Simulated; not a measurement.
# CO2: field gradients as cell or settings change, part 4 of 4

Aim: follow the field gradients at the nuclei of CO2 through further changes. The cell is a structure deposited in the COD. Its positions were relaxed in an earlier run. Planned: a check of algorithm with method with width; a check of magnetization with lower_state_search; a check of dispersion with algorithm; equal xy, yz and zx shear strains of +1 %.

DFT, PBE, plane-wave PAW, default files, scalar-relativistic, as far as a step names no other. Earlier steps stand in the parts before.

### Step 5. Equal xy, yz and zx shear strains of +1 %

input.yaml

```yaml
crystal:
  lattice:
    - [5.62, 0.0281, 0.0281]
    - [0.0281, 5.62, 0.0281]
    - [0.0281, 0.0281, 5.62]
  atoms:
    - { symbol: C, position: [0.0, 0.0, 0.0] }
    - { symbol: C, position: [0.5, 0.0, 0.5] }
    - { symbol: C, position: [0.5, 0.5, 0.0] }
    - { symbol: C, position: [0.0, 0.5, 0.5] }
    - { symbol: O, position: [0.1200165074, 0.1200165074, 0.1200165074] }
    - { symbol: O, position: [0.3799834926, 0.8799834926, 0.6200165074] }
    - { symbol: O, position: [0.6200165074, 0.3799834926, 0.8799834926] }
    - { symbol: O, position: [0.8799834926, 0.6200165074, 0.3799834926] }
    - { symbol: O, position: [0.8799834926, 0.8799834926, 0.8799834926] }
    - { symbol: O, position: [0.6200165074, 0.1200165074, 0.3799834926] }
    - { symbol: O, position: [0.3799834926, 0.6200165074, 0.1200165074] }
    - { symbol: O, position: [0.1200165074, 0.3799834926, 0.6200165074] }
kpoints:
  mp_grid: { grid: [4, 4, 4] }
scf:
  occupations: { method: fermi_dirac, width: 0.02 }
hamiltonian:
  xc: pbe
  pseudopotentials: { kind: paw }
output:
  forces: true
  stress: true
  populations: true
  efg: { quadrupole_moments_barn: { O: -0.02558 }, contact_densities: true }
```

Command:

```
dft run input.yaml --threads 1 --pin off --max-ram 2560MiB --backend cpu --events-out ev --progress --plain --runs-dir out
```

The program printed:

```text
Warning: RAYON_NUM_THREADS=1 ignored (pool sized by the plan → 1); use --threads N
Engine: dft, aarch64-unknown-linux-gnu
Pseudopotentials: kind: paw
Pseudopotential: C, paw, valence charge 4, recommended cutoff 420 eV (normal), C.paw
Pseudopotential: O, paw, valence charge 6, recommended cutoff 420 eV (normal), O.paw
Functional definition: PBE
  parameter kappa = 0.804
  parameter beta = 0.06672455060314922
  exchange = pbe_x(kappa = kappa, mu = beta*pi^2/3)
  correlation = pbe_c(beta = beta)
Crystal: 12 atoms, lattice volume = 177.491 Å³
Basis set: ecut = 420 eV, 3437 PW (Γ), exchange–correlation on 80×80×80 points (8 copies of the dense FFT grid, shifted against one another)
Bands: 44, of which v1, the nominal top of the filled ones, is band 32 counted from 1 (31 counted from 0)
Symmetry: 6 space group operations
Space group: R-3 (ITA 148), of the structure as read, at distance tolerance 5.6e-5 Å
k-points: 14 of 64
Non-local potential: C, projectors of the file, l = 0: 2, l = 1: 2, l = 2: 1
Non-local potential: O, projectors of the file, l = 0: 2, l = 1: 2, l = 2: 1
PAW form: soft (Blöchl's): semilocal exchange-correlation on the pseudo side does not see the compensation charge
PAW one-centre angular grid: C, 110 points (default); XC on 64 Gauss nodes
PAW one-centre angular grid: O, 110 points (default); XC on 64 Gauss nodes
Initial density: superposition of atomic densities (neutral atoms: chi_scale 0, normalization atom), corrected by the library's trained network
Initial wavefunctions: pseudopotential atomic-orbital guess
Functional: x = pbe(κ = 0.804, μ = 0.2195149727645171), c = pbe(β = 0.06672455060314922)
SCF iter   1: F=—  HF=-5539.569097 eV  |F-HF|=—  |Δ(HF+E_count)|=         —  Δρ=5.61e-3  dr2=3.31e-2  ethr=1.77e-3  ⟨swp⟩=7.2  Hψ=2725  notcnv=0  defer=4
preconditioner: auto → Resta (q_TF=auto, 2.302 Å⁻¹)  ε∞=3.0  [insulator: Δε(μ)=6.749 eV  Ē_g=15.950 eV  σ=0.020 eV  W_gap=1.00  n_scr=32 (ndim 8)  ℏωp=22.3 eV  f_vac=0.174  D(μ)=0.00/eV (n_scr^D=0)  ε∞_Penn≈3.0]
SCF iter   2: F=—  HF=-5539.569408 eV  |F-HF|=—  |Δ(HF+E_count)|=   3.12e-4  Δρ=2.20e-3  dr2=3.12e-3  ethr=5.17e-5  ⟨swp⟩=2.1  Hψ=1221  notcnv=0  defer=74
SCF iter   3: F=—  HF=-5539.570654 eV  |F-HF|=—  |Δ(HF+E_count)|=   1.25e-3  Δρ=1.10e-3  dr2=7.59e-4  ethr=4.87e-6  ⟨swp⟩=2.9  Hψ=1056  notcnv=0  defer=74
SCF iter   4: F=—  HF=-5539.571697 eV  |F-HF|=—  |Δ(HF+E_count)|=   1.04e-3  Δρ=2.57e-4  dr2=7.22e-5  ethr=1.19e-6  ⟨swp⟩=2.6  Hψ=841  notcnv=0  defer=74
SCF iter   5: F=—  HF=-5539.571774 eV  |F-HF|=—  |Δ(HF+E_count)|=   7.78e-5  Δρ=9.60e-5  dr2=1.45e-5  ethr=1.13e-7  ⟨swp⟩=2.0  Hψ=921  notcnv=0  defer=74
SCF iter   6: F=—  HF=-5539.571776 eV  |F-HF|=—  |Δ(HF+E_count)|=   1.29e-6  Δρ=2.51e-5  dr2=9.20e-7  ethr=2.27e-8  ⟨swp⟩=2.0  Hψ=932  notcnv=0  defer=74
SCF iter   7: F=-5539.571777 eV  HF=-5539.571777 eV  |F-HF|=1.47e-7  |Δ(HF+E_count)|=   8.72e-7  Δρ=6.15e-6  dr2=4.81e-8  ethr=1.56e-10  ⟨swp⟩=9.3  Hψ=2984  notcnv=0
SCF 1 converged in 7 iterations: F = -5539.571777 eV  dr2 = 4.81e-8
SCF converged after 7 iterations
Free energy (F): -5539.571777 eV
Harris-Foulkes:  -5539.571777 eV  (|F-HF|=1.47e-7)
Internal energy: -5539.571777 eV  (E = F + TS)
E sigma→0 (E₀):  -5539.571777 eV
Fermi energy:    1.268434 eV
--- Per-component energies (eV) ---
  E_band       = -595.828324
  E_kinetic    = 1741.485575
  E_local      = -4802.387011  (includes V_loc(G=0)·N_el)
  E_nonlocal   = 500.049949
  E_hartree    = 1624.185267
  E_xc         = -766.009317
  E_vxc        = -968.100991  (∫ρ·V_xc dr)
  E_paw        = -1663.588236  (= ΣΔE_a)
  E_vpaw       = -315.267669  (= ΣTr[D̂ρ^β])
  E_aug_tail   = 0.019652  (compensation charges beyond the density's cutoff)
  E_ewald      = -2173.327656
  E_smearing   = -0.000000  (= −TS)
  E_closure    = 0.000000  (closes the sum)
  Σ components = -5539.571777   (vs F -5539.571777, Δ=0.00e0)
--- Forces (eV/Å), atoms counted from 1 ---
  atom   1  C     -0.00000000    -0.00000000     0.00000000
  atom   2  C      0.00000000     0.00000000     0.00000000
  atom   3  C      0.00000000     0.00000000     0.00000000
  atom   4  C      0.00000000    -0.00000000    -0.00000000
  atom   5  O     -0.65594884    -0.65594884    -0.65594884
  atom   6  O     -0.24081502    -0.25154800     0.24086987
  atom   7  O      0.24086987    -0.24081502    -0.25154800
  atom   8  O     -0.25154800     0.24086987    -0.24081502
  atom   9  O      0.65594884     0.65594884     0.65594884
  atom  10  O      0.24081502     0.25154800    -0.24086987
  atom  11  O     -0.24086987     0.24081502     0.25154800
  atom  12  O      0.25154800    -0.24086987     0.24081502
  max |Σ_I F_I| component: 2.22e-16 eV/Å
--- Stress (GPa, compression-positive) ---
        1.419300      -1.154732      -1.154732
       -1.154732       1.419300      -1.154732
       -1.154732      -1.154732       1.419300
  P = ⅓ Tr σ = 1.4193 GPa (14.193 kbar)
--- PAW observables at the nuclei: V_zz in 10²¹ V/m², potentials from the cell's mean, atoms counted from 1 ---
  atom   1  C  V_zz =    -2.878087   η = 0.0000   by run symmetry: allowed
            electrostatic potential = -404.358809 V   contact ρ = 869.014750 e/Å³
  atom   2  C  V_zz =    -2.942001   η = 0.0010   by run symmetry: allowed
            electrostatic potential = -404.587026 V   contact ρ = 869.196195 e/Å³
  atom   3  C  V_zz =    -2.942001   η = 0.0010   by run symmetry: allowed
            electrostatic potential = -404.587026 V   contact ρ = 869.196195 e/Å³
  atom   4  C  V_zz =    -2.942001   η = 0.0010   by run symmetry: allowed
            electrostatic potential = -404.587026 V   contact ρ = 869.196195 e/Å³
  atom   5  O  V_zz =    +7.719265   η = 0.0000   by run symmetry: allowed   C_q = -4.7745 MHz
            electrostatic potential = -613.687238 V   contact ρ = 2159.552901 e/Å³
  atom   6  O  V_zz =    +6.991938   η = 0.0019   by run symmetry: allowed   C_q = -4.3247 MHz
            electrostatic potential = -613.764904 V   contact ρ = 2159.270078 e/Å³
  atom   7  O  V_zz =    +6.991938   η = 0.0019   by run symmetry: allowed   C_q = -4.3247 MHz
            electrostatic potential = -613.764904 V   contact ρ = 2159.270078 e/Å³
  atom   8  O  V_zz =    +6.991938   η = 0.0019   by run symmetry: allowed   C_q = -4.3247 MHz
            electrostatic potential = -613.764904 V   contact ρ = 2159.270078 e/Å³
  atom   9  O  V_zz =    +7.719265   η = 0.0000   by run symmetry: allowed   C_q = -4.7745 MHz
            electrostatic potential = -613.687238 V   contact ρ = 2159.552901 e/Å³
  atom  10  O  V_zz =    +6.991938   η = 0.0019   by run symmetry: allowed   C_q = -4.3247 MHz
            electrostatic potential = -613.764904 V   contact ρ = 2159.270078 e/Å³
  atom  11  O  V_zz =    +6.991938   η = 0.0019   by run symmetry: allowed   C_q = -4.3247 MHz
            electrostatic potential = -613.764904 V   contact ρ = 2159.270078 e/Å³
  atom  12  O  V_zz =    +6.991938   η = 0.0019   by run symmetry: allowed   C_q = -4.3247 MHz
            electrostatic potential = -613.764904 V   contact ρ = 2159.270078 e/Å³
--- Band table (eV; the first three rows and the last of 14) ---
  k-point 0: bands = ["-22.6557", "-22.4750", "-22.4750", "-22.3063", "-21.5645", "-21.5645", "-21.5268", "-21.3515", "-7.4432", "-7.3789", "-7.3789", "-7.2145", "-6.8239", "-6.7982", "-6.7982", "-6.0877", "-6.0877", "-6.0148", "-5.9489", "-5.8987", "-5.8987", "-5.5225", "-5.4442", "-5.4442", "-2.8860", "-2.8731", "-2.8731", "-2.3476", "-2.3289", "-2.3289", "-2.1423", "-2.1423", "4.6473", "5.8096", "5.8096", "5.9579", "6.1569", "6.1569", "6.6933", "6.6933", "6.7902", "8.6371", "8.7722", "8.7722"]
  k-point 1: bands = ["-22.6298", "-22.4975", "-22.4749", "-22.3136", "-21.5626", "-21.5589", "-21.5307", "-21.3521", "-7.4866", "-7.4306", "-7.4198", "-7.3266", "-6.6710", "-6.6460", "-6.6131", "-6.1461", "-6.0832", "-6.0111", "-5.9745", "-5.9467", "-5.8565", "-5.6378", "-5.5536", "-5.5097", "-2.7810", "-2.7716", "-2.7622", "-2.3759", "-2.3633", "-2.2939", "-2.2408", "-2.1601", "5.0472", "5.7780", "5.8903", "6.0056", "6.0484", "6.1995", "6.5774", "6.6034", "6.6930", "7.7289", "8.9613", "9.0513"]
  k-point 2: bands = ["-22.5816", "-22.5430", "-22.4747", "-22.3201", "-21.5607", "-21.5501", "-21.5376", "-21.3527", "-7.5149", "-7.4565", "-7.4440", "-7.4376", "-6.4479", "-6.4317", "-6.3959", "-6.3636", "-6.0721", "-6.0492", "-6.0422", "-5.9493", "-5.7844", "-5.7213", "-5.7062", "-5.6196", "-2.6431", "-2.6384", "-2.5020", "-2.4921", "-2.4422", "-2.4275", "-2.2226", "-2.2095", "5.7417", "5.8745", "5.9454", "6.0532", "6.2404", "6.2757", "6.3297", "6.3930", "6.4823", "6.5753", "9.3034", "9.4140"]
  k-point 13: bands = ["-22.5316", "-22.5233", "-22.5233", "-22.3319", "-21.5526", "-21.5526", "-21.5521", "-21.3563", "-7.4025", "-7.3378", "-7.3378", "-7.3245", "-6.8687", "-6.8535", "-6.8358", "-6.8358", "-5.7296", "-5.7296", "-5.7294", "-5.7239", "-5.6979", "-5.6979", "-5.5858", "-5.5858", "-2.4814", "-2.4814", "-2.4720", "-2.4564", "-2.4564", "-2.4508", "-2.4364", "-2.4364", "5.7312", "5.7312", "5.8861", "5.8861", "6.6700", "6.6700", "6.7575", "6.7802", "7.4280", "7.5425", "7.6022", "7.6022"]
--- Löwdin populations: 12 sites ---
  site symbol       q [e]
     0      C      3.2282
     1      C      3.2205
     2      C      3.2205
     3      C      3.2205
     4      O      6.2747
     5      O      6.2744
     6      O      6.2744
     7      O      6.2744
     8      O      6.2747
     9      O      6.2744
    10      O      6.2744
    11      O      6.2744
  spilling = 0.014291 (of n_electrons = 64.000000)
```

Wall time 7.2 s (1 thread of Arm Neoverse V2, shared host); peak memory 0.43 GiB.

State: gap on the mesh 6.79 eV, largest force 1.136 eV/Å, pressure 1.4 GPa.

What changed since step 1 (V_zz in 10²¹ V/m²):

```
site       atoms  V_zz, PBE relaxed  V_zz, changed cell  η, PBE relaxed  η, changed cell
   C           1              -2.93               -2.88            0.00             0.00
   C     2, 3, 4              -2.93               -2.94            0.00             0.00
   O        5, 9               7.17                7.72            0.00             0.00
   O  6, 7, 8, …               7.17                6.99            0.00             0.00
```

The sizes of the gradients above 0.15 moved by 2.1 % in the median, 8 % at the site that moves most (small gradients counted from 0.15; O, 7.17 to 7.72).

The atoms are carried along with the cell, so bond lengths change with it.

### Step 6. Spectra that follow from step 5

These are for the changed cell of step 5 (equal xy, yz and zx shear strains of +1 %, ions not relaxed; gap on the mesh 6.79 eV, largest force 1.136 eV/Å, pressure 1.4 GPa).

¹⁷O (I = 5/2, Q = -25.58 mb) at 7.05 T, Larmor frequency 40.7 MHz. Second-order quadrupolar shifts of the central transition; chemical shifts are not computed, so all sites share one zero.

| site | count | C_Q (MHz) | η | ν_Q (MHz) | δ_QIS (ppm) |
| --- | --- | --- | --- | --- | --- |
| O5 | 2 | -4.77 | 0.00 | 0.716 | -82.5 |
| O6 | 6 | -4.32 | 0.00 | 0.649 | -67.7 |

¹⁷O central transition, static powder:

kHz, intensity and a bar:
```
    -12.0          1 
    -10.9         27 ########
     -9.8         34 ##########
     -8.7        100 ##############################
     -7.5         58 #################
     -6.4         47 ##############
     -5.3         41 ############
     -4.1         38 ###########
     -3.0         37 ###########
     -1.9         36 ###########
     -0.8         35 ##########
      0.4         29 #########
      1.5         30 #########
      2.6         35 ##########
      3.8         45 #############
      4.9         74 ######################
      6.0         22 ######
      7.1          1
```

### Step 7. Summary of results

The summary covers parts 1 to 4.

| quantity | value |
| --- | --- |
| state (step 1) | gap on the mesh 6.79 eV, largest force 0.019 eV/Å, pressure 1.4 GPa |
| V_zz by site, step 1 (10²¹ V/m²) | C -2.93, O 7.17 |
| largest C_Q in size, step 1 | 4.44 MHz, ¹⁷O at O |
| step 2 (scf.algorithm = density_mixing, scf.occupations.method = gaussian, scf.occupations.width = 0.025) against step 1 | less than 0.1 % at any site |
| step 3 (magnetization = spin_polarized: true, scf.lower_state_search = off) against step 1 | less than 0.1 % at any site |
| step 4 (hamiltonian.dispersion = d3bj, scf.algorithm = density_mixing) against step 1 | less than 0.1 % at any site |
| step 5 (equal xy, yz and zx shear strains of +1 %) against step 1 | 2.1 % in the median, 8 % at the site that moves most (small gradients counted from 0.15; O, 7.17 to 7.72) |

What this shows: The largest gradient sits at O (1 C at 1.17 Å). Against step 1, step 5 (equal xy, yz and zx shear strains of +1 %) moves the gradients by up to 8 % at the worst site (2.1 % in the median). For step 5: at 7.05 T the ¹⁷O line of the largest coupling listed spans about 7.2 kHz under magic-angle spinning and 17 kHz static, from the quadrupolar part alone (no shift anisotropy).

The gaps are Kohn-Sham values of a semilocal functional, not quasiparticle or optical gaps. Such gaps usually fall short of the measured ones.
